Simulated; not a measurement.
# CaGaSnH: response to strain

Aim: deform CaGaSnH (equal xx and yy strain of +1 %) and compute stress, forces and field gradients with LAPW, PAW and all-electron datasets made for the crystal.

Program: an electronic-structure code. Level of theory: DFT LDA, scalar-relativistic. These are calculated values, not measurements.

## (1) Starting point

The structure is trigonal, space group P3m1 (No. 156). Conventional cell: a = 4.385 Å, b = 4.385 Å, c = 4.968 Å, α = 90.00°, β = 90.00°, γ = 120.00°. Ca (site symmetry 3m) has 3 H at 2.54 Å in its first shell of neighbours. Around Ga (site symmetry 3m) lie 1 H at 1.73 Å. Sn (site symmetry 3m) is surrounded by 3 Ga at 2.67 Å. H (site symmetry 3m) is surrounded by 1 Ga at 1.73 Å and 3 Ca at 2.54 Å.

Structure file:

```
Ca Ga Sn H
1.0
     4.38520    0.00000    0.00000
    -2.19260    3.79769    0.00000
     0.00000    0.00000    4.96790
Ca Ga Sn H
1 1 1 1
Direct
  0.33333 0.66667 0.00000
  0.00000 0.00000 0.61640
  0.66667 0.33333 0.44650
  0.00000 0.00000 0.96400
```

Atoms are numbered in the order of the input: Ca1, Ga2, Sn3, H4.

## (2) After the deformation

Space group P3m1 before, P3m1 after.

## (3) LAPW, all electrons

Contents of input.yaml:

```yaml
crystal:
  lattice:
    - [4.4290499879, 0.0, 0.0]
    - [-2.2145249939, 3.8356698042, 0.0]
    - [0.0, 0.0, 4.9679]
  atoms:
    - { symbol: Ca, position: [0.3333333333, 0.6666666667, 0.0] }
    - { symbol: Ga, position: [0.0, 0.0, 0.6164] }
    - { symbol: Sn, position: [0.6666666667, 0.3333333333, 0.4465] }
    - { symbol: H, position: [0.0, 0.0, 0.964] }
kpoints:
  mp_grid: { grid: [8, 8, 6] }
  band_path:
    path:
      - [0.0, 0.0, 0.0]
      - [0.5, 0.0, 0.0]
      - [0.3333333333, 0.3333333333, 0.0]
      - [0.0, 0.0, 0.0]
      - [0.0, 0.0, 0.5]
      - [0.5, 0.0, 0.5]
      - [0.3333333333, 0.3333333333, 0.5]
      - [0.0, 0.0, 0.5]
      - [0.5, 0.0, 0.5]
    npoints: 5
scf:
  occupations: { method: fermi_dirac, width: 0.02 }
hamiltonian:
  xc: lda
  pseudopotentials: { kind: all_electron, lapw: { basis_error: 0.0005 } }
output:
  forces: true
  stress: true
  eigenvalues: true
```

Run with:

```
$ dft run input.yaml --threads 1 --pin off --max-ram 4096MiB --backend cpu --events-out ev --progress --plain --runs-dir out
```

Standard output:

```text
LAPW: plane waves up to 10.268 Å⁻¹, error target 5.0e-4 eV per atom; small_component_spin mean_spin; H in spheres of 0.574 Å, 1 of its electrons in bands, Dirac shells []; Ca in spheres of 1.195 Å, 18 of its electrons in bands, Dirac shells []; Ga in spheres of 1.153 Å, 21 of its electrons in bands, Dirac shells []; Sn in spheres of 1.195 Å, 32 of its electrons in bands, Dirac shells []
Engine: dft
Pseudopotentials: kind: all_electron
Pseudopotential: Ca, LAPW, valence charge 18, Koelling and Harmon's equation, gaussian nucleus
Pseudopotential: Ga, LAPW, valence charge 21, Koelling and Harmon's equation, gaussian nucleus
Pseudopotential: Sn, LAPW, valence charge 32, Koelling and Harmon's equation, gaussian nucleus
Pseudopotential: H, LAPW, valence charge 1, Koelling and Harmon's equation, gaussian nucleus
Functional definition: SPW92
  exchange = slater_x
  correlation = pw_c
Crystal: 4 atoms, lattice volume = 84.397 Å³
Basis set: ecut = 401.65658526308107 eV, 1523 PW (Γ), exchange–correlation at level 2
Bands: 44, of which v1, the nominal top of the filled ones, is band 36 counted from 1 (35 counted from 0)
Symmetry: 6 space group operations
Space group: P3m1 (ITA 156), of the structure as read, at distance tolerance 4.4e-5 Å
k-points: 50 of 384 (time reversal used)
Non-local potential: Ca, projectors of the file, none
Non-local potential: Ga, projectors of the file, none
Non-local potential: Sn, projectors of the file, none
Non-local potential: H, projectors of the file, none
Initial density: superposition of atomic densities (chi_scale 0.1, normalization cell, long waves kept (reshape's long-wave potential 0.00 eV rms))
Initial wavefunctions: plane waves of lowest kinetic energy (no species holds an atomic orbital)
Functional: x = slater, c = lda
iter 1 solved again at ethr=1.22e-3 eV; its pass at ethr=1.00e-1 eV (dr2=8.75e-1 eV) is discarded
SCF iter   1: F=—  HF=-239256.822876 eV  |F-HF|=—  |Δ(HF+E_count)|=         —  Δρ=2.98e-2  dr2=8.77e-1  ethr=1.22e-3  ⟨swp⟩=2.0  Hψ=13083  notcnv=0
preconditioner: auto → Resta (q_TF=auto, 2.657 Å⁻¹)  ε∞=2.8  [insulator: Δε(μ)=0.317 eV  Ē_g=18.012 eV  σ=0.020 eV  W_gap=1.00  n_scr=22 (ndim 8)  ℏωp=24.3 eV  f_vac=0.000  D(μ)=0.00/eV (n_scr^D=0)  ε∞_Penn≈2.8]
SCF iter   2: F=—  HF=-239256.538290 eV  |F-HF|=—  |Δ(HF+E_count)|=   2.85e-1  Δρ=1.46e-2  dr2=2.47e-1  ethr=1.22e-3  ⟨swp⟩=3.0  Hψ=6756  notcnv=0
iter 3 solved again at ethr=2.71e-5 eV; its pass at ethr=3.43e-4 eV (dr2=1.95e-2 eV) is discarded
SCF iter   3: F=—  HF=-239256.489190 eV  |F-HF|=—  |Δ(HF+E_count)|=   4.91e-2  Δρ=4.56e-3  dr2=1.95e-2  ethr=2.71e-5  ⟨swp⟩=2.0  Hψ=11350  notcnv=0
SCF iter   4: F=—  HF=-239256.458648 eV  |F-HF|=—  |Δ(HF+E_count)|=   3.05e-2  Δρ=1.98e-3  dr2=3.95e-3  ethr=2.71e-5  ⟨swp⟩=3.0  Hψ=6959  notcnv=0
SCF iter   5: F=—  HF=-239256.458747 eV  |F-HF|=—  |Δ(HF+E_count)|=         —  Δρ=5.78e-4  dr2=3.55e-4  ethr=5.49e-6  ⟨swp⟩=2.0  Hψ=6281  notcnv=0
the basis was enlarged: its passes take 196.6 KiB over the memory plan, 1 of 1 planned eigensolver slots
SCF iter   6: F=—  HF=-239256.458634 eV  |F-HF|=—  |Δ(HF+E_count)|=   1.13e-4  Δρ=2.17e-4  dr2=4.91e-5  ethr=4.93e-7  ⟨swp⟩=2.9  Hψ=6325  notcnv=0
SCF iter   7: F=—  HF=-239256.458644 eV  |F-HF|=—  |Δ(HF+E_count)|=   9.62e-6  Δρ=4.25e-5  dr2=1.60e-6  ethr=6.82e-8  ⟨swp⟩=2.9  Hψ=6333  notcnv=0
SCF iter   8: F=—  HF=-239256.458644 eV  |F-HF|=—  |Δ(HF+E_count)|=   3.58e-8  Δρ=1.31e-5  dr2=1.84e-7  ethr=2.22e-9  ⟨swp⟩=3.0  Hψ=6336  notcnv=0
SCF iter   9: F=-239256.458644 eV  HF=-239256.458644 eV  |F-HF|=9.17e-9  |Δ(HF+E_count)|=   9.22e-8  Δρ=3.51e-6  dr2=1.54e-8  ethr=2.56e-10  ⟨swp⟩=3.0  Hψ=6401  notcnv=0
SCF 1 converged in 9 iterations: F = -239256.458644 eV  dr2 = 1.54e-8
NSCF: frozen V_eff on 41 k-points
SCF converged after 9 iterations
Free energy (F): -239256.458644 eV
Harris-Foulkes:  -239256.458644 eV  (|F-HF|=9.17e-9)
Internal energy: -239256.458599 eV  (E = F + TS)
E sigma→0 (E₀):  -239256.458621 eV
Entropy (-TS):   -0.000045 eV (-0.011 meV/atom)
Fermi energy:    9.722605 eV
--- Per-component energies (eV) ---
  E_band       = -9026.092177
  E_kinetic    = 249037.569998
  E_xc         = -7281.874671
  E_electrostatic = -481012.153926  (all electrons and nuclei)
  E_smearing   = -0.000045  (= −TS)
  E_closure    = 0.000000  (closes the sum)
  E_atoms      = -239241.002726  (free atoms, spherical and without spin; not in F)
  Σ components = -239256.458644   (vs F -239256.458644, Δ=0.00e0)
  Basis errors (estimates in eV, not in F): energy 2.0e-4 per atom: plane waves 1.8e-4 (1.2e-4 summed), levels above the bands 8.5e-88, relativity 8.7e-9, radial functions 2.2e-5, core shells 8.8e-8; eigenvalues (radial functions only) 3.6e-6; not estimated: angular momenta, meshes, grids; target (lapw.basis_error) 5.0e-4; muffin-tin radii H 0.574 Å, Ca 1.195 Å, Ga 1.153 Å, Sn 1.195 Å
--- Forces (eV/Å), atoms counted from 1 ---
  atom   1  Ca    -0.00000000     0.00000000    -0.05194084
  atom   2  Ga     0.00000000     0.00000000    -0.02319596
  atom   3  Sn    -0.00000000     0.00000000     0.13683017
  atom   4  H      0.00000000    -0.00000000    -0.06170422
  max |Σ_I F_I| component: 1.09e-5 eV/Å
--- Stress (GPa, compression-positive) ---
       -5.536456       0.000000      -0.000000
        0.000000      -5.536456      -0.000000
       -0.000000      -0.000000      -3.934831
  P = ⅓ Tr σ = -5.0026 GPa (-50.026 kbar)
--- Band table (eV; the first three rows and the last of 50) ---
  k-point 0: bands = ["-458.8154", "-458.8154", "-458.8099", "-458.8099", "-458.8075", "-398.0392", "-319.5120", "-319.5030", "-319.5030", "-133.4990", "-119.1026", "-84.7252", "-84.7146", "-84.7146", "-75.0298", "-75.0298", "-74.9949", "-31.9356", "-13.2115", "-13.1457", "-13.1457", "-11.5122", "-11.5122", "-11.4480", "-11.4480", "-11.4390", "-5.6253", "-5.5666", "-5.5666", "-5.5314", "-5.5314", "-0.5128", "4.7048", "7.3380", "8.9035", "8.9035", "10.3579", "12.1376", "12.1376", "12.2211", "12.4340", "12.4340", "13.0656", "13.0656"]
  k-point 1: bands = ["-458.8154", "-458.8154", "-458.8099", "-458.8099", "-458.8075", "-398.0392", "-319.5120", "-319.5030", "-319.5030", "-133.4990", "-119.1026", "-84.7252", "-84.7146", "-84.7146", "-75.0298", "-75.0298", "-74.9949", "-31.9356", "-13.2137", "-13.1457", "-13.1457", "-11.5124", "-11.5124", "-11.4478", "-11.4478", "-11.4384", "-5.6238", "-5.5668", "-5.5668", "-5.5315", "-5.5315", "-0.4003", "4.1366", "7.8589", "9.0306", "9.0306", "10.5244", "11.5600", "11.5600", "12.3933", "12.4009", "12.4009", "13.5855", "13.5855"]
  k-point 2: bands = ["-458.8154", "-458.8154", "-458.8099", "-458.8099", "-458.8075", "-398.0392", "-319.5120", "-319.5030", "-319.5030", "-133.4990", "-119.1026", "-84.7252", "-84.7146", "-84.7146", "-75.0298", "-75.0298", "-74.9949", "-31.9355", "-13.2179", "-13.1456", "-13.1456", "-11.5128", "-11.5128", "-11.4475", "-11.4475", "-11.4373", "-5.6206", "-5.5672", "-5.5672", "-5.5316", "-5.5316", "-0.1297", "3.2516", "8.7196", "9.3689", "9.3689", "10.5292", "10.9701", "10.9701", "11.8768", "11.8768", "12.2521", "14.2154", "14.7125"]
  k-point 49: bands = ["-458.8154", "-458.8154", "-458.8099", "-458.8099", "-458.8075", "-398.0392", "-319.5120", "-319.5030", "-319.5030", "-133.4990", "-119.1026", "-84.7252", "-84.7146", "-84.7146", "-75.0298", "-75.0298", "-74.9949", "-31.9334", "-13.2142", "-13.1775", "-13.1647", "-11.5111", "-11.5061", "-11.4496", "-11.4460", "-11.4293", "-5.6027", "-5.5816", "-5.5606", "-5.5351", "-5.5270", "2.0344", "2.6447", "5.0351", "6.5139", "7.5111", "10.5431", "12.1507", "12.5582", "12.6172", "13.0412", "13.2728", "14.5006", "15.3435"]
```

Run time: 3.6 min. Hardware: 1 thread of Arm Neoverse V1, shared host; peak memory 0.7 GiB.

Result: pressure -5.00 GPa; gap 0.18 eV; largest force 0.137 eV/Å.

## (4) PAW with frozen cores

Contents of input.yaml:

```yaml
crystal:
  lattice:
    - [4.4290499879, 0.0, 0.0]
    - [-2.2145249939, 3.8356698042, 0.0]
    - [0.0, 0.0, 4.9679]
  atoms:
    - { symbol: Ca, position: [0.3333333333, 0.6666666667, 0.0] }
    - { symbol: Ga, position: [0.0, 0.0, 0.6164] }
    - { symbol: Sn, position: [0.6666666667, 0.3333333333, 0.4465] }
    - { symbol: H, position: [0.0, 0.0, 0.964] }
kpoints:
  mp_grid: { grid: [8, 8, 6] }
scf:
  occupations: { method: fermi_dirac, width: 0.02 }
hamiltonian:
  xc: lda
  pseudopotentials: { kind: paw }
output:
  forces: true
  stress: true
  eigenvalues: true
  efg: { contact_densities: true }
```

Run with:

```
$ dft run input.yaml --threads 1 --pin off --max-ram 4096MiB --backend cpu --events-out ev --progress --plain --runs-dir out
```

Standard output:

```text
Sn: output.efg is read without spin–orbit coupling, which moves field gradients at and beside such atoms by some per cent and up to a factor of two; PAW files take it under magnetization.noncollinear and magnetization.spin_orbit
Engine: dft
Pseudopotentials: kind: paw
Pseudopotential: Ca, paw, valence charge 10, recommended cutoff 420 eV (normal)
Pseudopotential: Ga, paw, valence charge 13, recommended cutoff 420 eV (normal)
Pseudopotential: Sn, paw, valence charge 14, recommended cutoff 420 eV (normal)
Pseudopotential: H, paw, valence charge 1, recommended cutoff 420 eV (normal)
Functional definition: SPW92
  exchange = slater_x
  correlation = pw_c
Crystal: 4 atoms, lattice volume = 84.397 Å³
Basis set: ecut = 420 eV, 1631 PW (Γ)
Bands: 23, of which v1, the nominal top of the filled ones, is band 19 counted from 1 (18 counted from 0)
Symmetry: 6 space group operations
Space group: P3m1 (ITA 156), of the structure as read, at distance tolerance 4.4e-5 Å
k-points: 50 of 384 (time reversal used)
Non-local potential: Ca, projectors of the file, l = 0: 3, l = 1: 2, l = 2: 2
Non-local potential: Ga, projectors of the file, l = 0: 2, l = 1: 2, l = 2: 3, l = 3: 1
Non-local potential: Sn, projectors of the file, l = 0: 2, l = 1: 2, l = 2: 2, l = 3: 2
Non-local potential: H, projectors of the file, l = 0: 2, l = 1: 1
PAW form: soft (Blöchl's): semilocal exchange-correlation on the pseudo side does not see the compensation charge
PAW frozen core: Ca, regenerated for the run's functional, and the local potential with it (the file was generated under x = pbe(κ = 0.804, μ = 0.2195149727645171), c = pbe(β = 0.06672455060314922))
PAW frozen core: Ga, regenerated for the run's functional, and the local potential with it (the file was generated under x = pbe(κ = 0.804, μ = 0.2195149727645171), c = pbe(β = 0.06672455060314922))
PAW frozen core: Sn, regenerated for the run's functional, and the local potential with it (the file was generated under x = pbe(κ = 0.804, μ = 0.2195149727645171), c = pbe(β = 0.06672455060314922))
PAW one-centre angular grid: Ca, 110 points (default); XC on 64 Gauss nodes
PAW one-centre angular grid: Ga, 590 points (default); XC on 64 Gauss nodes
PAW one-centre angular grid: Sn, 590 points (default); XC on 64 Gauss nodes
PAW one-centre angular grid: H, 110 points (default); XC on 64 Gauss nodes
Initial density: superposition of atomic densities (neutral atoms: chi_scale 0, normalization atom), corrected by the library's trained network
Initial wavefunctions: pseudopotential atomic-orbital guess
Functional: x = slater, c = lda
SCF iter   1: F=—  HF=-11376.433803 eV  |F-HF|=—  |Δ(HF+E_count)|=         —  Δρ=7.73e-3  dr2=3.78e-2  ethr=1.77e-3  ⟨swp⟩=8.5  Hψ=6408  notcnv=0
preconditioner: auto → Resta (q_TF=auto, 2.389 Å⁻¹)  ε∞=3.0  [insulator: Δε(μ)=0.196 eV  Ē_g=17.096 eV  σ=0.020 eV  W_gap=0.98  n_scr=20 (ndim 8)  ℏωp=24.3 eV  f_vac=0.000  D(μ)=0.01/eV (n_scr^D=0)  ε∞_Penn≈3.0]
SCF iter   2: F=—  HF=-11376.423538 eV  |F-HF|=—  |Δ(HF+E_count)|=   1.03e-2  Δρ=3.28e-3  dr2=6.61e-3  ethr=9.96e-5  ⟨swp⟩=2.8  Hψ=2262  notcnv=0
SCF iter   3: F=—  HF=-11376.421860 eV  |F-HF|=—  |Δ(HF+E_count)|=   1.68e-3  Δρ=7.13e-4  dr2=2.87e-4  ethr=1.74e-5  ⟨swp⟩=2.1  Hψ=1584  notcnv=0
SCF iter   4: F=—  HF=-11376.421840 eV  |F-HF|=—  |Δ(HF+E_count)|=   1.97e-5  Δρ=2.51e-4  dr2=4.71e-5  ethr=7.55e-7  ⟨swp⟩=2.0  Hψ=1638  notcnv=0
SCF iter   5: F=—  HF=-11376.421817 eV  |F-HF|=—  |Δ(HF+E_count)|=   2.28e-5  Δρ=7.43e-5  dr2=5.13e-6  ethr=1.24e-7  ⟨swp⟩=2.0  Hψ=1647  notcnv=0
SCF iter   6: F=—  HF=-11376.421817 eV  |F-HF|=—  |Δ(HF+E_count)|=   4.95e-7  Δρ=1.94e-5  dr2=2.95e-7  ethr=1.35e-8  ⟨swp⟩=2.0  Hψ=1650  notcnv=0
SCF iter   7: F=-11376.421817 eV  HF=-11376.421817 eV  |F-HF|=6.93e-9  |Δ(HF+E_count)|=   6.33e-8  Δρ=4.36e-6  dr2=1.85e-8  ethr=2.63e-10  ⟨swp⟩=5.0  Hψ=4373  notcnv=0
SCF 1 converged in 7 iterations: F = -11376.421817 eV  dr2 = 1.85e-8
SCF converged after 7 iterations
Free energy (F): -11376.421817 eV
Harris-Foulkes:  -11376.421817 eV  (|F-HF|=6.93e-9)
Internal energy: -11376.421772 eV  (E = F + TS)
E sigma→0 (E₀):  -11376.421795 eV
Entropy (-TS):   -0.000044 eV (-0.011 meV/atom)
Fermi energy:    8.165597 eV
--- Per-component energies (eV) ---
  E_band       = -320.823158
  E_kinetic    = 593.920472
  E_local      = -3918.611596  (includes V_loc(G=0)·N_el)
  E_nonlocal   = 465.240194
  E_hartree    = 1856.047543
  E_xc         = -591.439865
  E_vxc        = -338.262600  (∫ρ·V_xc dr)
  E_paw        = -6724.059428  (= ΣΔE_a)
  E_vpaw       = -835.206922  (= ΣTr[D̂ρ^β])
  E_aug_tail   = -0.001238  (compensation charges beyond the density's cutoff)
  E_ewald      = -3059.954399
  E_core_change = 2.436544  (= ΣΔE_core)
  E_smearing   = -0.000044  (= −TS)
  E_closure    = 0.000000  (closes the sum)
  Σ components = -11376.421817   (vs F -11376.421817, Δ=0.00e0)
--- Forces (eV/Å), atoms counted from 1 ---
  atom   1  Ca    -0.00000000    -0.00000000    -0.05131930
  atom   2  Ga    -0.00000000    -0.00000000    -0.02281195
  atom   3  Sn     0.00000000    -0.00000000     0.13741693
  atom   4  H      0.00000000    -0.00000000    -0.06328917
  max |Σ_I F_I| component: 3.49e-6 eV/Å
--- Stress (GPa, compression-positive) ---
       -5.542010       0.000000      -0.000000
       -0.000000      -5.542010      -0.000000
       -0.000000      -0.000000      -3.938489
  P = ⅓ Tr σ = -5.0075 GPa (-50.075 kbar)
--- PAW observables at the nuclei: V_zz in 10²¹ V/m², potentials from the cell's mean, atoms counted from 1 ---
  atom   1  Ca V_zz =    +0.840167   η = 0.0000   by run symmetry: allowed
            electrostatic potential = -2213.956984 V   contact ρ = 40967.411209 e/Å³
  atom   2  Ga V_zz =    +2.292639   η = 0.0000   by run symmetry: allowed
            electrostatic potential = -4130.874513 V   contact ρ = 186475.002852 e/Å³
  atom   3  Sn V_zz =    -8.528712   η = 0.0000   by run symmetry: allowed
            electrostatic potential = -8170.659375 V   contact ρ = 1231443.978022 e/Å³
  atom   4  H  V_zz =    +0.420428   η = 0.0000   by run symmetry: allowed
            electrostatic potential = -42.262520 V   contact ρ = 2.527556 e/Å³
--- Band table (eV; the first three rows and the last of 50) ---
  k-point 0: bands = ["-33.5001", "-14.7799", "-14.7128", "-14.7128", "-13.0877", "-13.0877", "-13.0195", "-13.0195", "-13.0086", "-7.2016", "-7.1422", "-7.1422", "-7.1072", "-7.1072", "-2.0680", "3.1477", "5.7828", "7.3469", "7.3469", "8.8018", "10.5797", "10.5797", "10.6641"]
  k-point 1: bands = ["-33.5000", "-14.7820", "-14.7128", "-14.7128", "-13.0879", "-13.0879", "-13.0194", "-13.0194", "-13.0080", "-7.2000", "-7.1424", "-7.1424", "-7.1073", "-7.1073", "-1.9555", "2.5796", "6.3036", "7.4739", "7.4739", "8.9682", "10.0023", "10.0023", "10.8364"]
  k-point 2: bands = ["-33.4999", "-14.7863", "-14.7127", "-14.7127", "-13.0883", "-13.0883", "-13.0190", "-13.0190", "-13.0069", "-7.1969", "-7.1428", "-7.1428", "-7.1074", "-7.1074", "-1.6850", "1.6947", "7.1642", "7.8121", "7.8121", "8.9735", "9.4130", "9.4130", "10.3196"]
  k-point 49: bands = ["-33.4978", "-14.7826", "-14.7445", "-14.7317", "-13.0863", "-13.0814", "-13.0213", "-13.0177", "-12.9989", "-7.1791", "-7.1571", "-7.1366", "-7.1109", "-7.1024", "0.4788", "1.0888", "3.4778", "4.9563", "5.9551", "8.9855", "10.5933", "11.0003", "11.0588"]
```

Wall time 14 s (1 thread of Arm Neoverse V1, shared host); peak memory 0.41 GiB.

This run gives: pressure -5.01 GPa; gap on the k mesh 0.18 eV; largest force 0.137 eV/Å; Vzz Ca1 0.84 (η = 0.00), Ga2 2.29 (η = 0.00), Sn3 -8.53 (η = 0.00), H4 0.42 (η = 0.00) (10²¹ V/m²).

(Part 1 of 2 ends here.)
